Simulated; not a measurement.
# SnO2: a relaxation, part 3 of 3

Aim: relax the cell and atoms of SnO2.

DFT LDA, scalar-relativistic, plane waves, PAW. Earlier steps stand in the parts before.

### Step 4. The relaxation

File input.yaml:

```yaml
crystal:
  lattice:
    - [5.0679172417, 0.0, 0.0]
    - [0.0, 5.0679172417, 0.0]
    - [0.0, 0.0, 5.0679172417]
  atoms:
    - { symbol: Sn, position: [0.0, 0.5, 0.5] }
    - { symbol: Sn, position: [0.5, 0.5, 0.0] }
    - { symbol: Sn, position: [0.5, 0.0, 0.5] }
    - { symbol: Sn, position: [0.0, 0.0, 0.0] }
    - { symbol: O, position: [0.3396403698, 0.1603596302, 0.8396403698] }
    - { symbol: O, position: [0.1603596302, 0.8396403698, 0.3396403698] }
    - { symbol: O, position: [0.8396403698, 0.3396403698, 0.1603596302] }
    - { symbol: O, position: [0.6603596302, 0.6603596302, 0.6603596302] }
    - { symbol: O, position: [0.3396403698, 0.3396403698, 0.3396403698] }
    - { symbol: O, position: [0.1603596302, 0.6603596302, 0.8396403698] }
    - { symbol: O, position: [0.8396403698, 0.1603596302, 0.6603596302] }
    - { symbol: O, position: [0.6603596302, 0.8396403698, 0.1603596302] }
basis:
  ecutwfc: 420
kpoints:
  mp_grid: { grid: [6, 6, 6] }
hamiltonian:
  xc: lda
scf:
  occupations: { method: gaussian, width: 0.02 }
output:
  forces: true
  stress: true
  eigenvalues: true
  write_density: true
  write_potential: true
  elf: true
  volumetric_format: npy
relax:
  adjacent_minimum: "off"
  f_tol: 0.005
  max_steps: 80
  cell: { stress_tol: 0.05 }
```

Command:

```sh
> dft run input.yaml --threads 2 --pin off --max-ram 5120MiB --backend cpu --events-out ev --progress --plain --runs-dir out
```

Log:

```text
Warning: RAYON_NUM_THREADS=2 ignored (pool sized by the plan → 2); use --threads N
Engine: dft, x86_64-unknown-linux-gnu
Pseudopotentials: kind: paw
Pseudopotential: Sn, paw, valence charge 14, recommended cutoff 420 eV (normal), Sn.paw
Pseudopotential: O, paw, valence charge 6, recommended cutoff 420 eV (normal), O.paw
Functional definition: SPW92
  exchange = slater_x
  correlation = pw_c
Crystal: 12 atoms, lattice volume = 130.163 Å³
Basis set: ecut = 420 eV, 2517 PW (Γ)
Bands: 64, of which v1, the nominal top of the filled ones, is band 52 counted from 1 (51 counted from 0)
Symmetry: 24 space group operations
Space group: Pa-3 (ITA 205), of the structure as read, at distance tolerance 5.1e-5 Å
k-points: 24 of 216
Non-local potential: Sn, projectors of the file, l = 0: 2, l = 1: 2, l = 2: 2, l = 3: 2
Non-local potential: O, projectors of the file, l = 0: 2, l = 1: 2, l = 2: 1
PAW form: soft (Blöchl's): semilocal exchange-correlation on the pseudo side does not see the compensation charge
PAW frozen core: Sn, regenerated for the run's functional, and the local potential with it (the file was generated under x = pbe(κ = 0.804, μ = 0.2195149727645171), c = pbe(β = 0.06672455060314922))
PAW frozen core: O, regenerated for the run's functional, and the local potential with it (the file was generated under x = pbe(κ = 0.804, μ = 0.2195149727645171), c = pbe(β = 0.06672455060314922))
PAW one-centre angular grid: Sn, 590 points (default); XC on 64 Gauss nodes
PAW one-centre angular grid: O, 110 points (default); XC on 64 Gauss nodes
Initial density: superposition of atomic densities (neutral atoms: chi_scale 0, normalization atom), corrected by the library's trained network
Initial wavefunctions: pseudopotential atomic-orbital guess
Functional: x = slater, c = lda
SCF iter   1: F=—  HF=-27960.007581 eV  |F-HF|=—  |Δ(HF+E_count)|=         —  Δρ=2.08e-2  dr2=4.58e-1  ethr=1.77e-3  ⟨swp⟩=6.3  Hψ=6175  notcnv=0  defer=8
preconditioner: auto → Resta (q_TF=auto, 2.628 Å⁻¹)  ε∞=4.0  [insulator: Δε(μ)=0.930 eV  Ē_g=19.221 eV  σ=0.020 eV  W_gap=1.00  n_scr=32 (ndim 8)  ℏωp=33.2 eV  f_vac=0.000  D(μ)=0.00/eV (n_scr^D=0)  ε∞_Penn≈4.0]
SCF iter   2: F=—  HF=-27959.887796 eV  |F-HF|=—  |Δ(HF+E_count)|=   1.20e-1  Δρ=7.84e-3  dr2=6.96e-2  ethr=4.41e-4  ⟨swp⟩=3.0  Hψ=2504  notcnv=0  defer=176
SCF iter   3: F=—  HF=-27959.867701 eV  |F-HF|=—  |Δ(HF+E_count)|=   2.01e-2  Δρ=1.56e-3  dr2=2.00e-3  ethr=6.69e-5  ⟨swp⟩=2.5  Hψ=2430  notcnv=0  defer=176
SCF iter   4: F=—  HF=-27959.867151 eV  |F-HF|=—  |Δ(HF+E_count)|=   5.50e-4  Δρ=1.99e-4  dr2=2.84e-5  ethr=1.92e-6  ⟨swp⟩=2.6  Hψ=2322  notcnv=0  defer=176
SCF iter   5: F=—  HF=-27959.867131 eV  |F-HF|=—  |Δ(HF+E_count)|=   2.00e-5  Δρ=5.83e-5  dr2=1.99e-6  ethr=2.73e-8  ⟨swp⟩=2.4  Hψ=2553  notcnv=0  defer=176
SCF iter   6: F=—  HF=-27959.867131 eV  |F-HF|=—  |Δ(HF+E_count)|=   7.99e-7  Δρ=1.14e-5  dr2=1.09e-7  ethr=1.91e-9  ⟨swp⟩=2.7  Hψ=2644  notcnv=0  defer=176
SCF iter   7: F=-27959.867131 eV  HF=-27959.867131 eV  |F-HF|=6.18e-11  |Δ(HF+E_count)|=   2.58e-8  Δρ=8.24e-7  dr2=7.48e-10  ethr=9.62e-11  ⟨swp⟩=15.2  Hψ=11175  notcnv=0
SCF 1 converged in 7 iterations: F = -27959.867131 eV  dr2 = 7.48e-10
relax step   1: F+E_penalty+E_count = -27959.86713143 eV  Δ(F+E_penalty+E_count) = +0.000e0 eV  max|allowed force component| = 2.759e-4 eV/Å  Δτ_max = 0.0000 Å  P = +0.006 GPa  Ω = 130.163 Å³  (7 SCF iters, dr2 threshold 1.00e-7 eV, accepted)
Initial density: handed on by an earlier stage of this run
Initial wavefunctions: pseudopotential atomic-orbital guess (no wavefunctions were taken with the density)
iter 1 solved again at ethr=6.78e-8 eV; its pass at ethr=3.10e-3 eV (dr2=7.05e-5 eV) is discarded
SCF iter   1: F=—  HF=-27959.867133 eV  |F-HF|=—  |Δ(HF+E_count)|=         —  Δρ=1.80e-6  dr2=3.19e-9  ethr=6.78e-8  ⟨swp⟩=3.4  Hψ=10485  notcnv=0
eigensolver tolerance schedule: the retry pair's looser diagonalisation over-reported the residual by 22081.18 of it (diagonalisation noise at 0.93 of the residual, at the tolerance the schedule requests for it); recorded, not acted on — ethr = c·dr2/N_el stays at c = 1.0e-1
preconditioner: auto → Resta (q_TF=auto, 2.628 Å⁻¹)  ε∞=4.0  [insulator: Δε(μ)=1.089 eV  Ē_g=19.288 eV  σ=0.020 eV  W_gap=1.00  n_scr=32 (ndim 8)  ℏωp=33.2 eV  f_vac=0.000  D(μ)=0.00/eV (n_scr^D=0)  ε∞_Penn≈4.0]
SCF iter   2: F=—  HF=-27959.867131 eV  |F-HF|=—  |Δ(HF+E_count)|=   1.86e-6  Δρ=1.41e-6  dr2=1.69e-9  ethr=3.07e-12  ⟨swp⟩=4.0  Hψ=4411  notcnv=0
SCF iter   3: F=—  HF=-27959.867131 eV  |F-HF|=—  |Δ(HF+E_count)|=  2.80e-10  Δρ=8.45e-7  dr2=6.53e-10  ethr=1.63e-12  ⟨swp⟩=1.0  Hψ=1536  notcnv=0
SCF iter   4: F=—  HF=-27959.867131 eV  |F-HF|=—  |Δ(HF+E_count)|=  6.55e-11  Δρ=5.27e-7  dr2=2.33e-10  ethr=1.00e-12  ⟨swp⟩=2.0  Hψ=2255  notcnv=0
iter 5 did not close the SCF: its close was put off for the readings that it lacked (scf_convergence_deferred on its scf_iter line)
SCF iter   5: F=-27959.867131 eV  HF=-27959.867131 eV  |F-HF|=5.09e-11  |Δ(HF+E_count)|=  5.09e-11  Δρ=2.73e-7  dr2=6.52e-11  ethr=1.00e-12  ⟨swp⟩=1.0  Hψ=1536  notcnv=0
iter 6 did not close the SCF: its close was put off for the readings that it lacked (scf_convergence_deferred on its scf_iter line)
SCF iter   6: F=-27959.867131 eV  HF=-27959.867131 eV  |F-HF|=7.28e-12  |Δ(HF+E_count)|=  1.46e-11  Δρ=1.45e-7  dr2=1.88e-11  ethr=1.00e-12  ⟨swp⟩=1.0  Hψ=1536  notcnv=0
iter 7 did not close the SCF: its close was put off for the readings that it lacked (scf_convergence_deferred on its scf_iter line)
SCF iter   7: F=-27959.867131 eV  HF=-27959.867131 eV  |F-HF|=0.00e0  |Δ(HF+E_count)|=    0.00e0  Δρ=4.35e-8  dr2=1.72e-12  ethr=1.00e-12  ⟨swp⟩=1.0  Hψ=1536  notcnv=0
iter 8 did not close the SCF: its close was put off for the readings that it lacked (scf_convergence_deferred on its scf_iter line)
SCF iter   8: F=-27959.867131 eV  HF=-27959.867131 eV  |F-HF|=3.64e-12  |Δ(HF+E_count)|=  7.28e-12  Δρ=5.91e-9  dr2=3.14e-14  ethr=1.00e-12  ⟨swp⟩=1.0  Hψ=1536  notcnv=0
SCF iter   9: F=-27959.867131 eV  HF=-27959.867131 eV  |F-HF|=1.09e-11  |Δ(HF+E_count)|=  7.28e-12  Δρ=3.21e-9  dr2=1.11e-14  ethr=1.00e-12  ⟨swp⟩=3.4  Hψ=4562  notcnv=0
SCF 2 converged in 9 iterations: F = -27959.867131 eV  dr2 = 1.11e-14
relax step   2: F+E_penalty+E_count = -27959.86713143 eV  Δ(F+E_penalty+E_count) = -1.091e-10 eV  max|allowed force component| = 2.740e-4 eV/Å  Δτ_max = 0.0000 Å  P = +0.006 GPa  Ω = 130.163 Å³  stress off target by 6.38e-3 GPa  SCF on the basis re-selected at this cell (its energy is not comparable with the rows above)  (9 SCF iters)
basis re-selected at this cell: Δ(F+E_penalty+E_count) = -1.091e-10 eV, ΔP = -0.000 GPa vs the last step (what re-selecting the basis moved, of the pressure what is left beyond the Pulay correction that the steps carried, after the strain that the cell walked since its last selection, with what the two solves' SCF thresholds leave and, on support functions, any second-order correction that the steps lacked; it is no measure of the basis error at this ecutwfc). This SCF's stress stands 6.38e-3 GPa from its target on what of the cell is left free (relax.cell.stress_tol is 5.00e-2 GPa) and its largest allowed force component is 2.74e-4 eV/Å (relax.f_tol is 5.00e-3 eV/Å): within both
SCF converged after 9 iterations
Free energy (F): -27959.867131 eV
Harris-Foulkes:  -27959.867131 eV  (|F-HF|=1.09e-11)
Internal energy: -27959.867131 eV  (E = F + TS)
E sigma→0 (E₀):  -27959.867131 eV
Fermi energy:    11.249959 eV
--- Per-component energies (eV) ---
  E_band       = -88.576194
  E_kinetic    = 2164.753436
  E_local      = -4751.124396  (includes V_loc(G=0)·N_el)
  E_nonlocal   = 301.637040
  E_hartree    = 2557.289997
  E_xc         = -2086.086563
  E_vxc        = -1131.555883  (∫ρ·V_xc dr)
  E_paw        = -17203.573197  (= ΣΔE_a)
  E_vpaw       = -1786.886435  (= ΣTr[D̂ρ^β])
  E_aug_tail   = 0.020052  (compensation charges beyond the density's cutoff)
  E_ewald      = -8945.258466
  E_core_change = 2.474965  (= ΣΔE_core)
  E_smearing   = -0.000000  (= −TS)
  E_closure    = -0.000000  (closes the sum)
  Σ components = -27959.867131   (vs F -27959.867131, Δ=0.00e0)
--- Forces (eV/Å), atoms counted from 1 ---
  atom   1  Sn     0.00000000     0.00000000     0.00000000
  atom   2  Sn     0.00000000     0.00000000     0.00000000
  atom   3  Sn     0.00000000    -0.00000000     0.00000000
  atom   4  Sn     0.00000000    -0.00000000     0.00000000
  atom   5  O      0.00027404    -0.00027404     0.00027404
  atom   6  O     -0.00027404     0.00027404     0.00027404
  atom   7  O      0.00027404     0.00027404    -0.00027404
  atom   8  O     -0.00027404    -0.00027404    -0.00027404
  atom   9  O      0.00027404     0.00027404     0.00027404
  atom  10  O     -0.00027404    -0.00027404     0.00027404
  atom  11  O      0.00027404    -0.00027404    -0.00027404
  atom  12  O     -0.00027404     0.00027404    -0.00027404
  max |Σ_I F_I| component: 2.54e-17 eV/Å
--- Stress (GPa, compression-positive) ---
        0.006377      -0.000000       0.000000
       -0.000000       0.006377       0.000000
        0.000000       0.000000       0.006377
  P = ⅓ Tr σ = 0.0064 GPa (0.064 kbar)
--- Band table (eV; the first three rows and the last of 24) ---
  k-point 0: bands = ["-10.0698", "-10.0698", "-10.0698", "-9.2201", "-9.2201", "-9.2201", "-9.1529", "-9.1529", "-9.1239", "-9.0694", "-9.0694", "-9.0694", "-8.9991", "-8.9991", "-8.9991", "-8.9151", "-8.9151", "-8.9112", "-8.9112", "-8.9112", "-8.1678", "-6.3291", "-6.3291", "-6.3291", "-5.1972", "-4.2743", "-4.2743", "-4.2743", "3.3710", "3.3710", "3.3710", "5.2161", "5.2161", "5.2161", "5.6333", "5.6333", "8.0163", "8.0163", "8.0163", "8.4860", "8.4860", "8.4860", "8.8125", "9.6152", "9.6152", "9.6152", "10.0056", "10.0056", "10.4020", "10.6144", "10.6144", "10.6144", "11.7942", "16.9162", "16.9162", "16.9162", "18.3477", "18.3477", "18.3477", "19.3722", "19.3722", "19.3722", "19.7731", "22.2908"]
  k-point 1: bands = ["-10.0346", "-10.0320", "-10.0249", "-9.2661", "-9.2524", "-9.2361", "-9.2121", "-9.1527", "-9.1080", "-9.0774", "-9.0629", "-9.0629", "-9.0213", "-9.0124", "-9.0011", "-8.9333", "-8.9198", "-8.9181", "-8.9179", "-8.9134", "-8.0919", "-6.5144", "-6.1912", "-6.1589", "-5.1793", "-4.3808", "-4.3391", "-4.3004", "3.1642", "3.2393", "3.6207", "5.2637", "5.3160", "5.4849", "5.5889", "6.0254", "7.7501", "7.7720", "8.0039", "8.2177", "8.6137", "8.6329", "8.7240", "9.5402", "9.6081", "9.6950", "9.8077", "9.9522", "10.2896", "10.4989", "10.5768", "10.6358", "12.5283", "16.4571", "16.5598", "16.7603", "18.4489", "18.5623", "18.8173", "19.3221", "19.4301", "19.6857", "19.7559", "21.8684"]
  k-point 2: bands = ["-9.9435", "-9.9373", "-9.8939", "-9.4485", "-9.3828", "-9.3722", "-9.1920", "-9.1565", "-9.0901", "-9.0749", "-9.0576", "-9.0498", "-9.0262", "-9.0212", "-9.0028", "-8.9614", "-8.9380", "-8.9349", "-8.9230", "-8.9186", "-7.8510", "-6.9550", "-5.8499", "-5.7307", "-5.2121", "-4.7068", "-4.4545", "-4.3720", "2.8845", "2.9804", "4.3265", "5.3672", "5.5176", "5.5374", "6.1428", "6.7025", "7.0048", "7.3035", "7.3876", "8.4988", "8.5622", "8.7449", "8.8682", "9.0817", "9.4263", "9.6522", "9.8407", "10.0516", "10.0741", "10.4185", "10.6238", "10.6764", "13.7038", "15.7989", "15.9376", "16.3411", "18.5441", "18.6636", "19.2411", "19.6656", "19.6715", "20.0354", "20.3836", "21.1375"]
  k-point 23: bands = ["-9.9273", "-9.9273", "-9.9273", "-9.9273", "-9.1835", "-9.1835", "-9.1835", "-9.1835", "-9.0835", "-9.0835", "-9.0835", "-9.0835", "-8.9531", "-8.9531", "-8.9531", "-8.9531", "-8.9346", "-8.9346", "-8.9346", "-8.9346", "-6.3356", "-6.3356", "-6.3356", "-6.3356", "-5.2103", "-5.2103", "-5.2103", "-5.2103", "4.5267", "4.5267", "4.5267", "4.5267", "6.4555", "6.4555", "6.4555", "6.4555", "6.8633", "6.8633", "6.8633", "6.8633", "8.9209", "8.9209", "8.9209", "8.9209", "9.5042", "9.5042", "9.5042", "9.5042", "10.0358", "10.0358", "10.0358", "10.0358", "16.1732", "16.1732", "16.1732", "16.1732", "18.2407", "18.2407", "18.2407", "18.2407", "22.0064", "22.0064", "22.0064", "22.0064"]
--- Relaxed structure (1 steps of the walk, 1 accepted, 1 SCFs on fresh bases) ---
  F+E_penalty+E_count = -27959.86713143 eV   max|allowed force component| = 2.740e-4 eV/Å   (the final SCF, on the basis selected at the relaxed cell)
  cell:  # Å, volume = 130.1633 Å³
    - [5.0679172417, 0.0, 0.0]
    - [0.0, 5.0679172417, 0.0]
    - [0.0, 0.0, 5.0679172417]
  atoms:
    - { symbol: Sn, position: [0.0, 0.5, 0.5] }
    - { symbol: Sn, position: [0.5, 0.5, 0.0] }
    - { symbol: Sn, position: [0.5, 0.0, 0.5] }
    - { symbol: Sn, position: [0.0, 0.0, 0.0] }
    - { symbol: O, position: [0.3396403698, 0.1603596302, 0.8396403698] }
    - { symbol: O, position: [0.1603596302, 0.8396403698, 0.3396403698] }
    - { symbol: O, position: [0.8396403698, 0.3396403698, 0.1603596302] }
    - { symbol: O, position: [0.6603596302, 0.6603596302, 0.6603596302] }
    - { symbol: O, position: [0.3396403698, 0.3396403698, 0.3396403698] }
    - { symbol: O, position: [0.1603596302, 0.6603596302, 0.8396403698] }
    - { symbol: O, position: [0.8396403698, 0.1603596302, 0.6603596302] }
    - { symbol: O, position: [0.6603596302, 0.8396403698, 0.1603596302] }
```

It took 37 s on 2 threads of Intel Xeon at 2.50GHz (Skylake/Cascade Lake), shared host; peak memory 0.53 GiB.

Relaxation path:

```csv
step,E - E(step 1) (eV/cell),largest force component (eV/Å),pressure (GPa),volume (Å³)
1,0.0000,0.0003,0.01,130.16
2,0.0000,0.0003,0.01,130.16
```

Step 1 is the start. Step 2 repeats the geometry before it on a plane-wave basis chosen anew for that cell, so its energy need not be comparable with the rows above.

|  | before | after | change |
| --- | --- | --- | --- |
| a (Å) | 5.068 | 5.068 | 0.0 % |
| b (Å) | 5.068 | 5.068 | 0.0 % |
| c (Å) | 5.068 | 5.068 | 0.0 % |
| volume (Å³/atom) | 10.85 | 10.85 | 0.0 % |
| shortest distance (Å) | 2.070 | 2.070 | 0.0 % |
| space group (0.01 Å) | Pa-3 | Pa-3 | same |

Forces and stress were held to the start's 24 operations: a distortion of lower symmetry was not tested.

Density in a lattice plane of the grid's cell (edges 5.07 and 5.07 Å, at 0.000 of the third edge), which holds Sn.

Ten even steps from ' ' (0.06 e/Å³) to '@' (16.97 e/Å³):
```
##++--..                                  ..--++
--::..                                      ..::
                                                
                                                
                                                
                                                
                                                
                    ..::--::..                  
                  ..--++##++--..                
                  ..==%%@@%%==..                
                  ..--++##++--..                
                    ..::--::..                  
                                                
                                                
                                                
                                                
                                                
--::..                                      ..::
##++--..                                  ..--++
@@%%==..                                  ..==%%
```
Columns run along the first of these edges and rows up along the second, over one cell in 24 and 20 even steps from the bottom left corner. Atoms in the plane (fractional): Sn at (0.50, 0.50), Sn at (0.00, 0.00).

ELF in the same plane.

Ten even steps from '0' (0.00) to '9' (0.73):
```
000222467753100111123200
012223589986210000112221
223223689997410000122222
222123579986310001244332
211112467764211112467764
310001244332222123579986
410000122222223223689997
210000112221012223589986
100111123200000222467753
002343222100000122234320
135776422200000232111100
268998532221012221100001
479998632232222222100001
368997532122223344210001
246776421111246776421111
223344210001368997532122
222222100001479998632232
012221100001268998532221
000232111100135776422200
000122234320002343222100
```
Columns run along the first of these edges and rows up along the second, over one cell in 24 and 20 even steps from the bottom left corner. Atoms in the plane (fractional): Sn at (0.50, 0.50), Sn at (0.00, 0.00).

Both are smooth fields of the valence electrons: close to the nuclei they are not physical.

Maxima of ELF outside the ion cores: 0.86 beside O, off the lines to its neighbours, 0.6 Å from O.

### Step 5. Results

The summary covers parts 1 to 3. Changes of volume or cell count from the first structure of part 1.

| quantity | value |
| --- | --- |
| relaxed cell | a = 5.068 Å, b = 5.068 Å, c = 5.068 Å, α = 90.00°, β = 90.00°, γ = 90.00° |
| space group (0.01 Å) | Pa-3 (No. 205) |
| volume | 10.85 Å³/atom |
| formation energy (elements from runs with the same settings, not shown) | -1.91 eV/atom |
| gap on the mesh | 1.09 eV |

What this shows: Relaxation lowered the volume by 6.1 %.

These are semilocal Kohn-Sham gaps, which aren't the measured quantity. Such gaps usually fall short of the measured ones. Spin-orbit coupling is left out, though the cell holds Sn; it can move the gap.
